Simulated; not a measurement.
# NaCl: a point defect seen from the nuclei (F on a Cl site)

Aim: the field gradients at and around a point defect: F on a Cl site in NaCl, cell charge 0. The cell is a supercell built from a structure deposited in the COD. Planned: a single point, then a relaxation, then r2SCAN, then a check of preconditioner with xc_grid with lower_state_search.

Program: an electronic-structure code. Level of theory: DFT, PBE, plane-wave PAW, default files, scalar-relativistic, as far as a step names no other. These are calculated values, not measurements.

1 further run of the same task is left out (it didn't finish).

## Step 1: The system as given

Symmetry: Pm-3m, No. 221, cubic system. The conventional cell has a = 8.580 Å, b = 8.580 Å, c = 8.580 Å, α = 90.00°, β = 90.00°, γ = 90.00°. Na (site symmetry 3m) is surrounded by 1 F at 2.48 Å and 7 Cl at 2.48 Å. Na (site symmetry mm2) has 8 Cl at 2.48 Å as nearest neighbours. Around Na (site symmetry 4mm) lie 8 Cl at 2.48 Å. Na (site symmetry m-3m) has 8 Cl at 2.48 Å as nearest neighbours. F (site symmetry m-3m) has 8 Na at 2.48 Å as nearest neighbours. Around Cl (site symmetry 4mm) lie 8 Na at 2.48 Å. Cl (site symmetry mm2) is surrounded by 8 Na at 2.48 Å. Cl (site symmetry 3m) has 8 Na at 2.48 Å as nearest neighbours.

As a file:

```cif
data_structure
_symmetry_space_group_name_H-M 'Pm-3m'
_symmetry_Int_Tables_number 221
_cell_length_a 8.5800
_cell_length_b 8.5800
_cell_length_c 8.5800
_cell_angle_alpha 90.000
_cell_angle_beta 90.000
_cell_angle_gamma 90.000
_cell_volume 631.63
loop_
_atom_site_label
_atom_site_type_symbol
_atom_site_symmetry_multiplicity
_atom_site_Wyckoff_symbol
_atom_site_fract_x
_atom_site_fract_y
_atom_site_fract_z
_atom_site_occupancy
Na1 Na 8 g 0.83333 0.83333 0.83333 1
Na2 Na 12 j 0.83333 0.83333 0.50000 1
Na3 Na 6 f 0.83333 0.50000 0.50000 1
Na4 Na 1 b 0.50000 0.50000 0.50000 1
F1 F 1 a 0.00000 0.00000 0.00000 1
Cl1 Cl 6 e 0.00000 0.00000 0.33333 1
Cl2 Cl 12 i 0.00000 0.33333 0.33333 1
Cl3 Cl 8 g 0.33333 0.33333 0.33333 1
```

Atom 28 of the input is the impurity.

## Step 2: First run, atoms as given

Contents of input.yaml:

```yaml
crystal:
  lattice:
    - [8.58, 0.0, 0.0]
    - [0.0, 8.58, 0.0]
    - [0.0, 0.0, 8.58]
  atoms:
    - { symbol: Na, position: [0.0, 0.0, 0.0] }
    - { symbol: Na, position: [0.0, 0.0, 0.3333333333] }
    - { symbol: Na, position: [0.0, 0.0, 0.6666666667] }
    - { symbol: Na, position: [0.0, 0.3333333333, 0.0] }
    - { symbol: Na, position: [0.0, 0.3333333333, 0.3333333333] }
    - { symbol: Na, position: [0.0, 0.3333333333, 0.6666666667] }
    - { symbol: Na, position: [0.0, 0.6666666667, 0.0] }
    - { symbol: Na, position: [0.0, 0.6666666667, 0.3333333333] }
    - { symbol: Na, position: [0.0, 0.6666666667, 0.6666666667] }
    - { symbol: Na, position: [0.3333333333, 0.0, 0.0] }
    - { symbol: Na, position: [0.3333333333, 0.0, 0.3333333333] }
    - { symbol: Na, position: [0.3333333333, 0.0, 0.6666666667] }
    - { symbol: Na, position: [0.3333333333, 0.3333333333, 0.0] }
    - { symbol: Na, position: [0.3333333333, 0.3333333333, 0.3333333333] }
    - { symbol: Na, position: [0.3333333333, 0.3333333333, 0.6666666667] }
    - { symbol: Na, position: [0.3333333333, 0.6666666667, 0.0] }
    - { symbol: Na, position: [0.3333333333, 0.6666666667, 0.3333333333] }
    - { symbol: Na, position: [0.3333333333, 0.6666666667, 0.6666666667] }
    - { symbol: Na, position: [0.6666666667, 0.0, 0.0] }
    - { symbol: Na, position: [0.6666666667, 0.0, 0.3333333333] }
    - { symbol: Na, position: [0.6666666667, 0.0, 0.6666666667] }
    - { symbol: Na, position: [0.6666666667, 0.3333333333, 0.0] }
    - { symbol: Na, position: [0.6666666667, 0.3333333333, 0.3333333333] }
    - { symbol: Na, position: [0.6666666667, 0.3333333333, 0.6666666667] }
    - { symbol: Na, position: [0.6666666667, 0.6666666667, 0.0] }
    - { symbol: Na, position: [0.6666666667, 0.6666666667, 0.3333333333] }
    - { symbol: Na, position: [0.6666666667, 0.6666666667, 0.6666666667] }
    - { symbol: F, position: [0.1666666667, 0.1666666667, 0.1666666667] }
    - { symbol: Cl, position: [0.1666666667, 0.1666666667, 0.5] }
    - { symbol: Cl, position: [0.1666666667, 0.1666666667, 0.8333333333] }
    - { symbol: Cl, position: [0.1666666667, 0.5, 0.1666666667] }
    - { symbol: Cl, position: [0.1666666667, 0.5, 0.5] }
    - { symbol: Cl, position: [0.1666666667, 0.5, 0.8333333333] }
    - { symbol: Cl, position: [0.1666666667, 0.8333333333, 0.1666666667] }
    - { symbol: Cl, position: [0.1666666667, 0.8333333333, 0.5] }
    - { symbol: Cl, position: [0.1666666667, 0.8333333333, 0.8333333333] }
    - { symbol: Cl, position: [0.5, 0.1666666667, 0.1666666667] }
    - { symbol: Cl, position: [0.5, 0.1666666667, 0.5] }
    - { symbol: Cl, position: [0.5, 0.1666666667, 0.8333333333] }
    - { symbol: Cl, position: [0.5, 0.5, 0.1666666667] }
    - { symbol: Cl, position: [0.5, 0.5, 0.5] }
    - { symbol: Cl, position: [0.5, 0.5, 0.8333333333] }
    - { symbol: Cl, position: [0.5, 0.8333333333, 0.1666666667] }
    - { symbol: Cl, position: [0.5, 0.8333333333, 0.5] }
    - { symbol: Cl, position: [0.5, 0.8333333333, 0.8333333333] }
    - { symbol: Cl, position: [0.8333333333, 0.1666666667, 0.1666666667] }
    - { symbol: Cl, position: [0.8333333333, 0.1666666667, 0.5] }
    - { symbol: Cl, position: [0.8333333333, 0.1666666667, 0.8333333333] }
    - { symbol: Cl, position: [0.8333333333, 0.5, 0.1666666667] }
    - { symbol: Cl, position: [0.8333333333, 0.5, 0.5] }
    - { symbol: Cl, position: [0.8333333333, 0.5, 0.8333333333] }
    - { symbol: Cl, position: [0.8333333333, 0.8333333333, 0.1666666667] }
    - { symbol: Cl, position: [0.8333333333, 0.8333333333, 0.5] }
    - { symbol: Cl, position: [0.8333333333, 0.8333333333, 0.8333333333] }
kpoints:
  mp_grid: { grid: [2, 2, 2] }
scf:
  occupations: { method: fermi_dirac, width: 0.01 }
hamiltonian:
  xc: pbe
  pseudopotentials: { kind: paw }
output:
  forces: true
  stress: true
  populations: true
  efg:
    quadrupole_moments_barn: { Na: 0.104, Cl: -0.08112 }
    contact_densities: true
  write_density: true
  write_potential: true
  elf: true
  volumetric_format: npy
```

The run is started by

```
> dft run input.yaml --threads 1 --pin off --max-ram 3072MiB --backend cpu --events-out ev --progress --plain --runs-dir out
```

What it wrote:

```text
Warning: RAYON_NUM_THREADS=1 ignored (pool sized by the plan → 1); use --threads N
Engine: dft, aarch64-unknown-linux-gnu
Pseudopotentials: kind: paw
Pseudopotential: Na, paw, valence charge 9, recommended cutoff 420 eV (normal), Na.paw
Pseudopotential: F, paw, valence charge 7, recommended cutoff 420 eV (normal), F.paw
Pseudopotential: Cl, paw, valence charge 7, recommended cutoff 420 eV (normal), Cl.paw
Functional definition: PBE
  parameter kappa = 0.804
  parameter beta = 0.06672455060314922
  exchange = pbe_x(kappa = kappa, mu = beta*pi^2/3)
  correlation = pbe_c(beta = beta)
Crystal: 54 atoms, lattice volume = 631.629 Å³
Basis set: ecut = 420 eV, 12293 PW (Γ), exchange–correlation on 120×120×120 points (8 copies of the dense FFT grid, shifted against one another)
Bands: 270, of which v1, the nominal top of the filled ones, is band 216 counted from 1 (215 counted from 0)
Symmetry: 48 space group operations
Space group: Pm-3m (ITA 221), of the structure as read, at distance tolerance 8.6e-5 Å
k-points: 4 of 8
Non-local potential: Na, projectors of the file, l = 0: 3, l = 1: 2, l = 2: 1
Non-local potential: F, projectors of the file, l = 0: 2, l = 1: 2, l = 2: 1
Non-local potential: Cl, projectors of the file, l = 0: 2, l = 1: 2, l = 2: 2
PAW form: soft (Blöchl's): semilocal exchange-correlation on the pseudo side does not see the compensation charge
PAW one-centre angular grid: Na, 110 points (default); XC on 64 Gauss nodes
PAW one-centre angular grid: F, 110 points (default); XC on 64 Gauss nodes
PAW one-centre angular grid: Cl, 110 points (default); XC on 64 Gauss nodes
Initial density: superposition of atomic densities (neutral atoms: chi_scale 0, normalization atom), corrected by the library's trained network
Initial wavefunctions: pseudopotential atomic-orbital guess
Functional: x = pbe(κ = 0.804, μ = 0.2195149727645171), c = pbe(β = 0.06672455060314922)
SCF iter   1: F=—  HF=-69039.313432 eV  |F-HF|=—  |Δ(HF+E_count)|=         —  Δρ=1.46e-3  dr2=4.16e-2  ethr=1.77e-3  ⟨swp⟩=7.2  Hψ=4538  notcnv=0  defer=55
preconditioner: auto → Resta (q_TF=auto, 2.561 Å⁻¹)  ε∞=2.8  [insulator: Δε(μ)=4.534 eV  Ē_g=21.687 eV  σ=0.010 eV  W_gap=1.00  n_scr=178 (ndim 8)  ℏωp=28.7 eV  f_vac=0.000  D(μ)=0.00/eV (n_scr^D=0)  ε∞_Penn≈2.8]
SCF iter   2: F=—  HF=-69039.265350 eV  |F-HF|=—  |Δ(HF+E_count)|=   4.81e-2  Δρ=7.83e-4  dr2=7.66e-3  ethr=9.62e-6  ⟨swp⟩=3.0  Hψ=1938  notcnv=0  defer=179
SCF iter   3: F=—  HF=-69039.260559 eV  |F-HF|=—  |Δ(HF+E_count)|=   4.79e-3  Δρ=2.91e-4  dr2=7.95e-4  ethr=1.77e-6  ⟨swp⟩=2.2  Hψ=1699  notcnv=0  defer=179
[... 1 line left out ...]
SCF iter   5: F=—  HF=-69039.260246 eV  |F-HF|=—  |Δ(HF+E_count)|=   5.41e-5  Δρ=3.97e-5  dr2=7.46e-6  ethr=2.33e-8  ⟨swp⟩=2.0  Hψ=1618  notcnv=0  defer=179
SCF iter   6: F=—  HF=-69039.257669 eV  |F-HF|=—  |Δ(HF+E_count)|=   2.58e-3  Δρ=2.99e-5  dr2=3.05e-6  ethr=1.73e-9  ⟨swp⟩=3.2  Hψ=1888  notcnv=0  defer=179
SCF iter   7: F=-69039.257668 eV  HF=-69039.257668 eV  |F-HF|=6.19e-8  |Δ(HF+E_count)|=   5.27e-7  Δρ=3.83e-6  dr2=5.21e-8  ethr=2.31e-11  ⟨swp⟩=14.5  Hψ=8976  notcnv=0
SCF 1 converged in 7 iterations: F = -69039.257668 eV  dr2 = 5.21e-8
SCF converged after 7 iterations
Free energy (F): -69039.257668 eV
Harris-Foulkes:  -69039.257668 eV  (|F-HF|=6.19e-8)
Internal energy: -69039.257668 eV  (E = F + TS)
E sigma→0 (E₀):  -69039.257668 eV
Fermi energy:    12.311548 eV
--- Per-component energies (eV) ---
[... 14 lines left out ...]
--- Forces (eV/Å), atoms counted from 1 ---
  atom   1  Na     0.49693328     0.49693328     0.49693328
  atom   2  Na     0.49693328     0.49693328    -0.49693328
  atom   3  Na    -0.01322638    -0.01322638     0.00000000
  atom   4  Na     0.49693328    -0.49693328     0.49693328
  atom   5  Na     0.49693328    -0.49693328    -0.49693328
  atom   6  Na    -0.01322638     0.01322638    -0.00000000
[... 48 lines left out ...]
  max |Σ_I F_I| component: 9.01e-16 eV/Å
--- Stress (GPa, compression-positive) ---
       62.275924       0.000000       0.000000
[... 60 lines left out ...]
  atom  29  Cl V_zz =    +1.667568   η = 0.0000   by run symmetry: allowed   C_q = -3.2709 MHz
            electrostatic potential = -1780.609478 V   contact ρ = 24092.290328 e/Å³
  atom  30  Cl V_zz =    +1.667568   η = 0.0000   by run symmetry: allowed   C_q = -3.2709 MHz
            electrostatic potential = -1780.609478 V   contact ρ = 24092.290328 e/Å³
  atom  31  Cl V_zz =    +1.667568   η = 0.0000   by run symmetry: allowed   C_q = -3.2709 MHz
            electrostatic potential = -1780.609478 V   contact ρ = 24092.290328 e/Å³
  atom  32  Cl V_zz =    -0.051375   η = 0.9468   by run symmetry: allowed   C_q = +0.1008 MHz
            electrostatic potential = -1780.726679 V   contact ρ = 24092.492043 e/Å³
  atom  33  Cl V_zz =    -0.051375   η = 0.9468   by run symmetry: allowed   C_q = +0.1008 MHz
            electrostatic potential = -1780.726679 V   contact ρ = 24092.492043 e/Å³
  atom  34  Cl V_zz =    +1.667568   η = 0.0000   by run symmetry: allowed   C_q = -3.2709 MHz
            electrostatic potential = -1780.609478 V   contact ρ = 24092.290328 e/Å³
  atom  35  Cl V_zz =    -0.051375   η = 0.9468   by run symmetry: allowed   C_q = +0.1008 MHz
            electrostatic potential = -1780.726679 V   contact ρ = 24092.492043 e/Å³
  atom  36  Cl V_zz =    -0.051375   η = 0.9468   by run symmetry: allowed   C_q = +0.1008 MHz
            electrostatic potential = -1780.726679 V   contact ρ = 24092.492043 e/Å³
  atom  37  Cl V_zz =    +1.667568   η = 0.0000   by run symmetry: allowed   C_q = -3.2709 MHz
            electrostatic potential = -1780.609478 V   contact ρ = 24092.290328 e/Å³
  atom  38  Cl V_zz =    -0.051375   η = 0.9468   by run symmetry: allowed   C_q = +0.1008 MHz
            electrostatic potential = -1780.726679 V   contact ρ = 24092.492043 e/Å³
  atom  39  Cl V_zz =    -0.051375   η = 0.9468   by run symmetry: allowed   C_q = +0.1008 MHz
            electrostatic potential = -1780.726679 V   contact ρ = 24092.492043 e/Å³
  atom  40  Cl V_zz =    -0.051375   η = 0.9468   by run symmetry: allowed   C_q = +0.1008 MHz
            electrostatic potential = -1780.726679 V   contact ρ = 24092.492043 e/Å³
  atom  41  Cl V_zz =    -0.009736   η = 0.0000   by run symmetry: allowed   C_q = +0.0191 MHz
            electrostatic potential = -1780.726677 V   contact ρ = 24092.495510 e/Å³
  atom  42  Cl V_zz =    -0.009736   η = 0.0000   by run symmetry: allowed   C_q = +0.0191 MHz
            electrostatic potential = -1780.726677 V   contact ρ = 24092.495510 e/Å³
  atom  43  Cl V_zz =    -0.051375   η = 0.9468   by run symmetry: allowed   C_q = +0.1008 MHz
            electrostatic potential = -1780.726679 V   contact ρ = 24092.492043 e/Å³
  atom  44  Cl V_zz =    -0.009736   η = 0.0000   by run symmetry: allowed   C_q = +0.0191 MHz
            electrostatic potential = -1780.726677 V   contact ρ = 24092.495510 e/Å³
  atom  45  Cl V_zz =    -0.009736   η = 0.0000   by run symmetry: allowed   C_q = +0.0191 MHz
            electrostatic potential = -1780.726677 V   contact ρ = 24092.495510 e/Å³
  atom  46  Cl V_zz =    +1.667568   η = 0.0000   by run symmetry: allowed   C_q = -3.2709 MHz
            electrostatic potential = -1780.609478 V   contact ρ = 24092.290328 e/Å³
  atom  47  Cl V_zz =    -0.051375   η = 0.9468   by run symmetry: allowed   C_q = +0.1008 MHz
            electrostatic potential = -1780.726679 V   contact ρ = 24092.492043 e/Å³
  atom  48  Cl V_zz =    -0.051375   η = 0.9468   by run symmetry: allowed   C_q = +0.1008 MHz
            electrostatic potential = -1780.726679 V   contact ρ = 24092.492043 e/Å³
  atom  49  Cl V_zz =    -0.051375   η = 0.9468   by run symmetry: allowed   C_q = +0.1008 MHz
            electrostatic potential = -1780.726679 V   contact ρ = 24092.492043 e/Å³
  atom  50  Cl V_zz =    -0.009736   η = 0.0000   by run symmetry: allowed   C_q = +0.0191 MHz
            electrostatic potential = -1780.726677 V   contact ρ = 24092.495510 e/Å³
  atom  51  Cl V_zz =    -0.009736   η = 0.0000   by run symmetry: allowed   C_q = +0.0191 MHz
            electrostatic potential = -1780.726677 V   contact ρ = 24092.495510 e/Å³
  atom  52  Cl V_zz =    -0.051375   η = 0.9468   by run symmetry: allowed   C_q = +0.1008 MHz
            electrostatic potential = -1780.726679 V   contact ρ = 24092.492043 e/Å³
  atom  53  Cl V_zz =    -0.009736   η = 0.0000   by run symmetry: allowed   C_q = +0.0191 MHz
            electrostatic potential = -1780.726677 V   contact ρ = 24092.495510 e/Å³
  atom  54  Cl V_zz =    -0.009736   η = 0.0000   by run symmetry: allowed   C_q = +0.0191 MHz
            electrostatic potential = -1780.726677 V   contact ρ = 24092.495510 e/Å³
--- Band table (eV) ---
[... 4 lines left out ...]
--- Löwdin populations: 54 sites ---
  site symbol       q [e]
[... 54 lines left out ...]
  spilling = 0.004061 (of n_electrons = 432.000000)
```

Run time: 80 s. Hardware: 1 thread of Arm Neoverse V2, shared host; peak memory 1.2 GiB.

The run ends with gap on the mesh 4.52 eV, largest force 0.861 eV/Å, pressure 62.3 GPa.

Like atoms gathered into sites:

```
site              atoms  distance from the defect (Å)  V_zz (10²¹ V/m²)     η     C_Q (MHz)
   F                 28                          0.00              0.00     –             –
 Na1      1, 2, 4, 5, …                          2.48              0.31  0.00  0.781 (²³Na)
Cl29  29, 30, 31, 34, …                          2.86              1.67  0.00  -3.27 (³⁵Cl)
Cl32  32, 33, 35, 36, …                          4.04            -0.051  0.95  0.101 (³⁵Cl)
 Na3      3, 6, 7, 8, …                          4.74             0.026  0.10  0.065 (²³Na)
Cl41  41, 42, 44, 45, …                          4.95            -0.010  0.00  0.019 (³⁵Cl)
 Na9   9, 18, 21, 24, …                          6.23             <0.01     –     ≈0 (²³Na)
Na27                 27                          7.43              0.00     –      0 (²³Na)
```

C_Q = eQV_zz/h, which is 24.18 MHz for Q = 1 b and V_zz = 10²¹ V/m²; η = (V_xx − V_yy)/V_zz. Nuclear quadrupole moments: year-2017 set (Pyykkö). A dash under C_Q marks elements without a common quadrupolar isotope.

Direction of the V_zz axis (Cartesian unit vector):

| site | atom | x | y | z |
| --- | --- | --- | --- | --- |
| Na1 | 1 | 0.58 | 0.58 | 0.58 |
| Cl29 | 29 | 0.00 | 0.00 | 1.00 |

Density in a lattice plane of the grid's cell (edges 8.58 and 8.58 Å, at 0.167 of the third edge), which holds F and Cl.

Ten even steps from '0' (0.04 e/Å³) to '9' (11.49 e/Å³):
```
000000000000000000000000
000111000001110000011100
001101100011011000110110
001101100011011000110110
000010000000100000001000
000000000000000000000000
000000000000000000000000
000000000000000000000000
000111000001110000011100
001101100011011000110110
000111000001110000011100
000000000000000000000000
000000000000000000000000
000000000000000000000000
000000000000100000001000
000373000011011000110110
000595000011011000110110
000121000001110000011100
000000000000000000000000
000000000000000000000000
```
Columns run along the first of these edges and rows up along the second, over one cell in 24 and 20 even steps from the bottom left corner. Atoms in the plane (fractional): F at (0.17, 0.17), Cl at (0.17, 0.50), Cl at (0.17, 0.83), Cl at (0.50, 0.17), Cl at (0.50, 0.50), Cl at (0.50, 0.83), Cl at (0.83, 0.17), Cl at (0.83, 0.50), Cl at (0.83, 0.83).

ELF in the same plane.

Values, 12 rows by 12 columns:
```
0.08 0.81 0.86 0.81 0.10 0.80 0.85 0.80 0.10 0.80 0.85 0.79
0.11 0.85 0.23 0.85 0.16 0.85 0.26 0.85 0.16 0.85 0.24 0.85
0.08 0.80 0.85 0.80 0.10 0.80 0.85 0.80 0.10 0.80 0.85 0.80
0.01 0.09 0.15 0.09 0.02 0.10 0.16 0.10 0.02 0.10 0.16 0.10
0.08 0.80 0.85 0.81 0.10 0.81 0.85 0.81 0.10 0.80 0.85 0.80
0.11 0.85 0.26 0.85 0.16 0.85 0.28 0.85 0.16 0.85 0.26 0.85
0.08 0.81 0.86 0.82 0.10 0.81 0.85 0.81 0.10 0.80 0.85 0.80
0.01 0.10 0.16 0.10 0.01 0.10 0.16 0.10 0.02 0.10 0.16 0.10
0.07 0.45 0.76 0.45 0.10 0.82 0.85 0.81 0.09 0.80 0.85 0.81
0.12 0.74 0.48 0.76 0.16 0.86 0.26 0.85 0.15 0.85 0.23 0.86
0.07 0.45 0.74 0.45 0.10 0.81 0.85 0.80 0.09 0.80 0.85 0.81
0.01 0.07 0.12 0.07 0.01 0.08 0.11 0.08 0.01 0.08 0.11 0.08
```
Columns run along the first of these edges and rows up along the second, over one cell in 12 and 12 even steps from the bottom left corner. Atoms in the plane (fractional): F at (0.17, 0.17), Cl at (0.17, 0.50), Cl at (0.17, 0.83), Cl at (0.50, 0.17), Cl at (0.50, 0.50), Cl at (0.50, 0.83), Cl at (0.83, 0.17), Cl at (0.83, 0.50), Cl at (0.83, 0.83).

Both are smooth fields of the valence electrons: close to the nuclei they are not physical.

Outside the cores ELF peaks at 0.88 in the shell around Cl, 0.8 Å from Cl; 0.82 in the shell around F, 0.6 Å from F.

(Part 1 of 4 ends here.)
